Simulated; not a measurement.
# C2H5O2Si radical: single points with varied inputs, part 2 of 2

Gaussian basis; the settings change from run to run.

## (6) wB97X-V/6-31G*

Options: charge +1, multiplicity 1, density fitting with def2-universal-jkfit.

in.yaml reads:

```yaml
crystal:
  periodic: [false, false, false]
  atoms:
    - {symbol: C, position_ang: [-1.651625, 0.585835, -0.684848]}
    - {symbol: C, position_ang: [-0.744606, -0.346567, -0.718199]}
    - {symbol: Si, position_ang: [0.610345, -0.448812, 0.571397]}
    - {symbol: O, position_ang: [0.451214, 0.836370, 1.575495]}
    - {symbol: O, position_ang: [2.090602, -0.484768, -0.126546]}
    - {symbol: H, position_ang: [-2.523762, 0.925360, -1.227323]}
    - {symbol: H, position_ang: [-0.762186, -1.099809, -1.516591]}
    - {symbol: H, position_ang: [0.538574, -1.721248, 1.317814]}
    - {symbol: H, position_ang: [-0.305766, 1.401659, 1.405186]}
    - {symbol: H, position_ang: [2.380309, 0.300780, -0.593485]}
basis:
  gaussian: {orbitals: "6-31G*", fitting: {mean_field: def2-universal-jkfit}}
total_charge: 1
hamiltonian: {xc: {name: wB97X-V}}
output: {forces: true}
```

Launch:

```sh
> dft run in.yaml --threads 4 --pin off --events-out ev --progress --plain --max-ram 10444MiB
```

The program printed, cut to the lines that bear on the results:

```text
Functional definition: wB97X-V
  name "wB97X-V"
  cite "Mardirossian & Head-Gordon, Phys. Chem. Chem. Phys. 16, 9904 (2014) doi:10.1039/C3CP54374A"
  cite "Becke, J. Chem. Phys. 107, 8554 (1997) doi:10.1063/1.475007"
  cite "Vydrov & Van Voorhis, J. Chem. Phys. 133, 244103 (2010) doi:10.1063/1.3521275"
[...]
      + integral(e_c_pw_opposite_spin*poly(b97_u_opposite, cos0, cos1)) + vv10(b, c)
522 factors; integrals over basis functions are off by at most 6.8e-2 eV
522 factors; integrals over basis functions are off by at most 3.2e-7 eV
[...]
mean field -14113.50677114 eV, -518.6618073609 hartree, gradient 7.8e-5 eV, S^2 0.000000; 0 other end points of the search recorded, 0 dependent functions left out
[...]
reference -14113.50676957 eV, -518.6618073031 hartree; 23, 23 occupied and 66, 66 virtual orbitals, 522 factors
Total energy: -14113.50676957 eV, -518.6618073031 hartree
Atom 0 at    -1.651625     0.585835    -0.684848 Å, force     2.435418    -5.380464    -3.033326 eV/Å
Atom 1 at    -0.744606    -0.346567    -0.718199 Å, force    -3.378179     3.854021     0.470101 eV/Å
Atom 2 at     0.610345    -0.448812     0.571397 Å, force     3.124381    -0.721215     2.535142 eV/Å
Atom 3 at     0.451214     0.836370     1.575495 Å, force    -0.446214    -0.101229    -0.630312 eV/Å
Atom 4 at     2.090602    -0.484768    -0.126546 Å, force    -1.057334    -0.256981    -0.215270 eV/Å
Atom 5 at    -2.523762     0.925360    -1.227323 Å, force    -0.645138     1.694027     1.128416 eV/Å
Atom 6 at    -0.762186    -1.099809    -1.516591 Å, force    -0.031905    -0.126737    -0.175092 eV/Å
Atom 7 at     0.538574    -1.721248     1.317814 Å, force    -0.469245     0.034237    -0.388678 eV/Å
Atom 8 at    -0.305766     1.401659     1.405186 Å, force    -0.027308     0.570661     0.528968 eV/Å
Atom 9 at     2.380309     0.300780    -0.593485 Å, force     0.495525     0.433679    -0.219950 eV/Å
Dipole moment:    -1.462586     0.425906    -1.058164 e Å
```

Wall time 1.9 s (4 threads of Intel Xeon Platinum 8488C, shared host); peak memory 0.25 GiB.

Largest force 6.639 eV/Å.

## (7) B3LYP/def2-TZVPP

Options: charge +1, multiplicity 1, coordinates scaled by 0.96, relativity set to none.

in.yaml reads:

```yaml
crystal:
  periodic: [false, false, false]
  atoms:
    - {symbol: C, position_ang: [-1.585560, 0.562401, -0.657454]}
    - {symbol: C, position_ang: [-0.714822, -0.332704, -0.689471]}
    - {symbol: Si, position_ang: [0.585931, -0.430859, 0.548541]}
    - {symbol: O, position_ang: [0.433166, 0.802915, 1.512475]}
    - {symbol: O, position_ang: [2.006978, -0.465377, -0.121485]}
    - {symbol: H, position_ang: [-2.422811, 0.888346, -1.178230]}
    - {symbol: H, position_ang: [-0.731698, -1.055817, -1.455927]}
    - {symbol: H, position_ang: [0.517031, -1.652398, 1.265101]}
    - {symbol: H, position_ang: [-0.293535, 1.345592, 1.348978]}
    - {symbol: H, position_ang: [2.285097, 0.288749, -0.569746]}
basis:
  gaussian: {orbitals: def2-TZVPP}
total_charge: 1
hamiltonian: {xc: {name: B3LYP}, pseudopotentials: {relativity: none}}
```

Launched as before.

The program printed, cut to the lines that bear on the results:

```text
Functional definition: B3LYP
  name "B3LYP"
  cite "Stephens, Devlin, Chabalowski & Frisch, J. Phys. Chem. 98, 11623 (1994) doi:10.1021/j100096a001"
  cite "Becke, Phys. Rev. A 38, 3098 (1988) doi:10.1103/PhysRevA.38.3098"
  cite "Lee, Yang & Parr, Phys. Rev. B 37, 785 (1988) doi:10.1103/PhysRevB.37.785"
  cite "Vosko, Wilk & Nusair, Can. J. Phys. 58, 1200 (1980) doi:10.1139/p80-159"
[...]
1248 factors; their error is unknown
[...]
mean field -14121.42909440 eV, -518.9529473706 hartree, gradient 3.3e-5 eV, S^2 0.000000; 0 other end points of the search recorded, 0 dependent functions left out
reference -14121.42934216 eV, -518.9529564756 hartree; 23, 23 occupied and 213, 213 virtual orbitals, 1248 factors
Total energy: -14121.42934216 eV, -518.9529564756 hartree
```

Wall time 1.6 s (4 threads of Intel Xeon Platinum 8488C, shared host); peak memory 0.44 GiB.

## (8) PBEsol/def2-TZVP

Options: charge +1, multiplicity 1, D4 dispersion, high accuracy.

in.yaml reads:

```yaml
crystal:
  periodic: [false, false, false]
  atoms:
    - {symbol: C, position_ang: [-1.651625, 0.585835, -0.684848]}
    - {symbol: C, position_ang: [-0.744606, -0.346567, -0.718199]}
    - {symbol: Si, position_ang: [0.610345, -0.448812, 0.571397]}
    - {symbol: O, position_ang: [0.451214, 0.836370, 1.575495]}
    - {symbol: O, position_ang: [2.090602, -0.484768, -0.126546]}
    - {symbol: H, position_ang: [-2.523762, 0.925360, -1.227323]}
    - {symbol: H, position_ang: [-0.762186, -1.099809, -1.516591]}
    - {symbol: H, position_ang: [0.538574, -1.721248, 1.317814]}
    - {symbol: H, position_ang: [-0.305766, 1.401659, 1.405186]}
    - {symbol: H, position_ang: [2.380309, 0.300780, -0.593485]}
basis:
  gaussian: {orbitals: def2-TZVP}
total_charge: 1
hamiltonian: {xc: {name: PBEsol}, dispersion: d4}
accuracy: high
```

Same command.

The program printed:

```text
Functional definition: PBEsol
  name "PBEsol"
  cite "Perdew et al., Phys. Rev. Lett. 100, 136406 (2008) doi:10.1103/PhysRevLett.100.136406"
  cite "Perdew, Burke & Ernzerhof, Phys. Rev. Lett. 77, 3865 (1996) doi:10.1103/PhysRevLett.77.3865"
  parent pbesol
  exchange = pbesol_x
  correlation = pbesol_c
3445 factors; integrals over basis functions are off by at most 6.2e-9 eV
mean field evaluation 1: about -14046.1643 eV, gradient 1.2e2 eV
mean field evaluation 2: about -13764.5168 eV, gradient 3.0e2 eV
mean field evaluation 4: about -14060.2886 eV, gradient 6.5e1 eV
mean field evaluation 8: about -14072.6318 eV, gradient 2.9e0 eV
mean field evaluation 16: about -14072.6427 eV, gradient 4.5e-3 eV
mean field evaluation 32: about -14071.4247 eV, gradient 6.5e0 eV
mean field -14072.64265760 eV, -517.1600788872 hartree, gradient 8.6e-9 eV, S^2 0.000000; 1 other end points of the search recorded, 0 dependent functions left out
reference -14072.64266166 eV, -517.1600790362 hartree; 23, 23 occupied and 168, 168 virtual orbitals, 3445 factors
Total energy: -14072.70092113 eV, -517.1622200324 hartree
```

It took 4.6 s on 4 threads of Intel Xeon Platinum 8488C, shared host; peak memory 0.88 GiB.

## (9) wB97X-V/cc-pVTZ-DK

Options: density fitting with cc-pVTZ-jkfit, a grid of angular degree 11.

in.yaml: that of step 8 with these lines changed.

```diff
@@ -14,5 +14,4 @@
 basis:
-  gaussian: {orbitals: def2-TZVP}
-total_charge: 1
-hamiltonian: {xc: {name: PBEsol}, dispersion: d4}
-accuracy: high
+  gaussian: {orbitals: cc-pVTZ-DK, fitting: {mean_field: cc-pVTZ-jkfit}, final_grid: {core_spheres: 5, valence_spheres: 4, degree: 11}}
+magnetization: {spin_polarized: true, initial_magnetization: 1}
+hamiltonian: {xc: {name: wB97X-V}}
```

Same command.

The program printed, cut to the lines that bear on the results:

```text
Functional definition: wB97X-V
  name "wB97X-V"
  cite "Mardirossian & Head-Gordon, Phys. Chem. Chem. Phys. 16, 9904 (2014) doi:10.1039/C3CP54374A"
  cite "Becke, J. Chem. Phys. 107, 8554 (1997) doi:10.1063/1.475007"
  cite "Vydrov & Van Voorhis, J. Chem. Phys. 133, 244103 (2010) doi:10.1063/1.3521275"
[...]
      + integral(e_c_pw_opposite_spin*poly(b97_u_opposite, cos0, cos1)) + vv10(b, c)
587 factors; integrals over basis functions are off by at most 7.3e-1 eV
587 factors; integrals over basis functions are off by at most 4.0e-7 eV
[...]
mean field -14146.64868004 eV, -519.8797500485 hartree, gradient 7.2e-5 eV, S^2 0.758917; 0 other end points of the search recorded, 0 dependent functions left out
reference -14146.64867857 eV, -519.8797499946 hartree; 24, 23 occupied and 200, 201 virtual orbitals, 587 factors
Total energy: -14146.64867857 eV, -519.8797499946 hartree
Relativity: scalar
```

Wall time 3.7 s (4 threads of Intel Xeon Platinum 8488C, shared host); peak memory 0.71 GiB.

⟨S²⟩ 0.759.

## (10) B3LYP5/x2c-TZVPPall

Set apart from the defaults: density fitting with def2-universal-jkfit.

in.yaml: that of step 9 with these lines changed.

```diff
@@ -14,4 +14,5 @@
 basis:
-  gaussian: {orbitals: cc-pVTZ-DK, fitting: {mean_field: cc-pVTZ-jkfit}, final_grid: {core_spheres: 5, valence_spheres: 4, degree: 11}}
+  gaussian: {orbitals: x2c-TZVPPall, fitting: {mean_field: def2-universal-jkfit}}
 magnetization: {spin_polarized: true, initial_magnetization: 1}
-hamiltonian: {xc: {name: wB97X-V}}
+hamiltonian: {xc: {name: B3LYP5}}
+output: {forces: true}
```

Same command.

The program printed, cut to the lines that bear on the results:

```text
Functional definition: B3LYP5
  name "B3LYP5"
  cite "Stephens, Devlin, Chabalowski & Frisch, J. Phys. Chem. 98, 11623 (1994) doi:10.1021/j100096a001"
  cite "Becke, Phys. Rev. A 38, 3098 (1988) doi:10.1103/PhysRevA.38.3098"
  cite "Lee, Yang & Parr, Phys. Rev. B 37, 785 (1988) doi:10.1103/PhysRevB.37.785"
  cite "Vosko, Wilk & Nusair, Can. J. Phys. 58, 1200 (1980) doi:10.1139/p80-159"
[...]
522 factors; integrals over basis functions are off by at most 1.0e0 eV
[...]
mean field -14146.36396426 eV, -519.8692869368 hartree, gradient 4.8e-5 eV, S^2 0.758322; 0 other end points of the search recorded, 0 dependent functions left out
[...]
reference -14146.36422646 eV, -519.8692965723 hartree; 24, 23 occupied and 212, 213 virtual orbitals, 522 factors
Total energy: -14146.36422646 eV, -519.8692965723 hartree
Relativity: scalar
Atom 0 at    -1.651625     0.585835    -0.684848 Å, force    -0.082240    -0.006529    -0.078669 eV/Å
Atom 1 at    -0.744606    -0.346567    -0.718199 Å, force    -0.094937     0.011453    -0.071867 eV/Å
Atom 2 at     0.610345    -0.448812     0.571397 Å, force    -0.052994    -0.257140     0.101277 eV/Å
Atom 3 at     0.451214     0.836370     1.575495 Å, force    -0.005891     0.097160     0.096619 eV/Å
Atom 4 at     2.090602    -0.484768    -0.126546 Å, force     0.131779    -0.010130    -0.051083 eV/Å
Atom 5 at    -2.523762     0.925360    -1.227323 Å, force     0.042718    -0.009355     0.029876 eV/Å
Atom 6 at    -0.762186    -1.099809    -1.516591 Å, force     0.004734     0.014635     0.022494 eV/Å
Atom 7 at     0.538574    -1.721248     1.317814 Å, force     0.009351     0.086316    -0.050519 eV/Å
Atom 8 at    -0.305766     1.401659     1.405186 Å, force    -0.013942     0.054065     0.037908 eV/Å
Atom 9 at     2.380309     0.300780    -0.593485 Å, force     0.061422     0.019525    -0.036035 eV/Å
Dipole moment:    -0.317972     0.234465    -0.401553 e Å
```

It took 2.8 s on 4 threads of Intel Xeon Platinum 8488C, shared host; peak memory 0.45 GiB.

Largest force 0.281 eV/Å, dipole 2.71 D, ⟨S²⟩ 0.758.

## (11) All runs side by side

```
               level  charge  multiplicity  geometry  functions  energy (eV)   time
   wB97X-V/def2-TZVP       0             4   relaxed        191   -14122.173   24 s
    wPBEh/def2-TZVPD       0             2   relaxed        242   -14120.798  5.5 s
wB97X-V/ANO-RCC-VTZP       0             2    shaken        224   -14147.261   10 s
     wB97M-V/cc-pVDZ       0             2   relaxed         99   -14123.950  4.5 s
      wB97X-V/6-31G*       1             1   relaxed         89   -14113.507  1.9 s
    B3LYP/def2-TZVPP       1             1    scaled        236   -14121.429  1.6 s
    PBEsol/def2-TZVP       1             1   relaxed        191   -14072.701  4.6 s
  wB97X-V/cc-pVTZ-DK       0             2   relaxed        224   -14146.649  3.7 s
 B3LYP5/x2c-TZVPPall       0             2   relaxed        236   -14146.364  2.8 s
```

## (12) Results

The summary covers parts 1 to 2.

```
                                         quantity                    value
                                             runs                        9
                                         quickest  B3LYP/def2-TZVPP, 1.6 s
                                          slowest  wB97X-V/def2-TZVP, 24 s
spread of total energies, same state and geometry                  25.9 eV
                  dipole, same state and geometry           2.71 to 2.78 D
```

**Reading.** Run time spans a factor of 15, from B3LYP/def2-TZVPP to wB97X-V/def2-TZVP. The jobs differ in tasks and options as well as level. The totals spread over 26 eV; they can't be compared across methods or bases. Some of these runs are scalar-relativistic and others not, which shifts the totals of all-electron atoms past neon by eV; core potentials, where a basis has them, take the core out of the total altogether. At the PBE0-D4/def2-TZVP geometry and in the same state, runs without warnings or point charges leave forces up to 1.19 eV/Å (wB97M-V/cc-pVDZ). At that geometry and state the dipole changes by 3 % between the lowest and highest value.
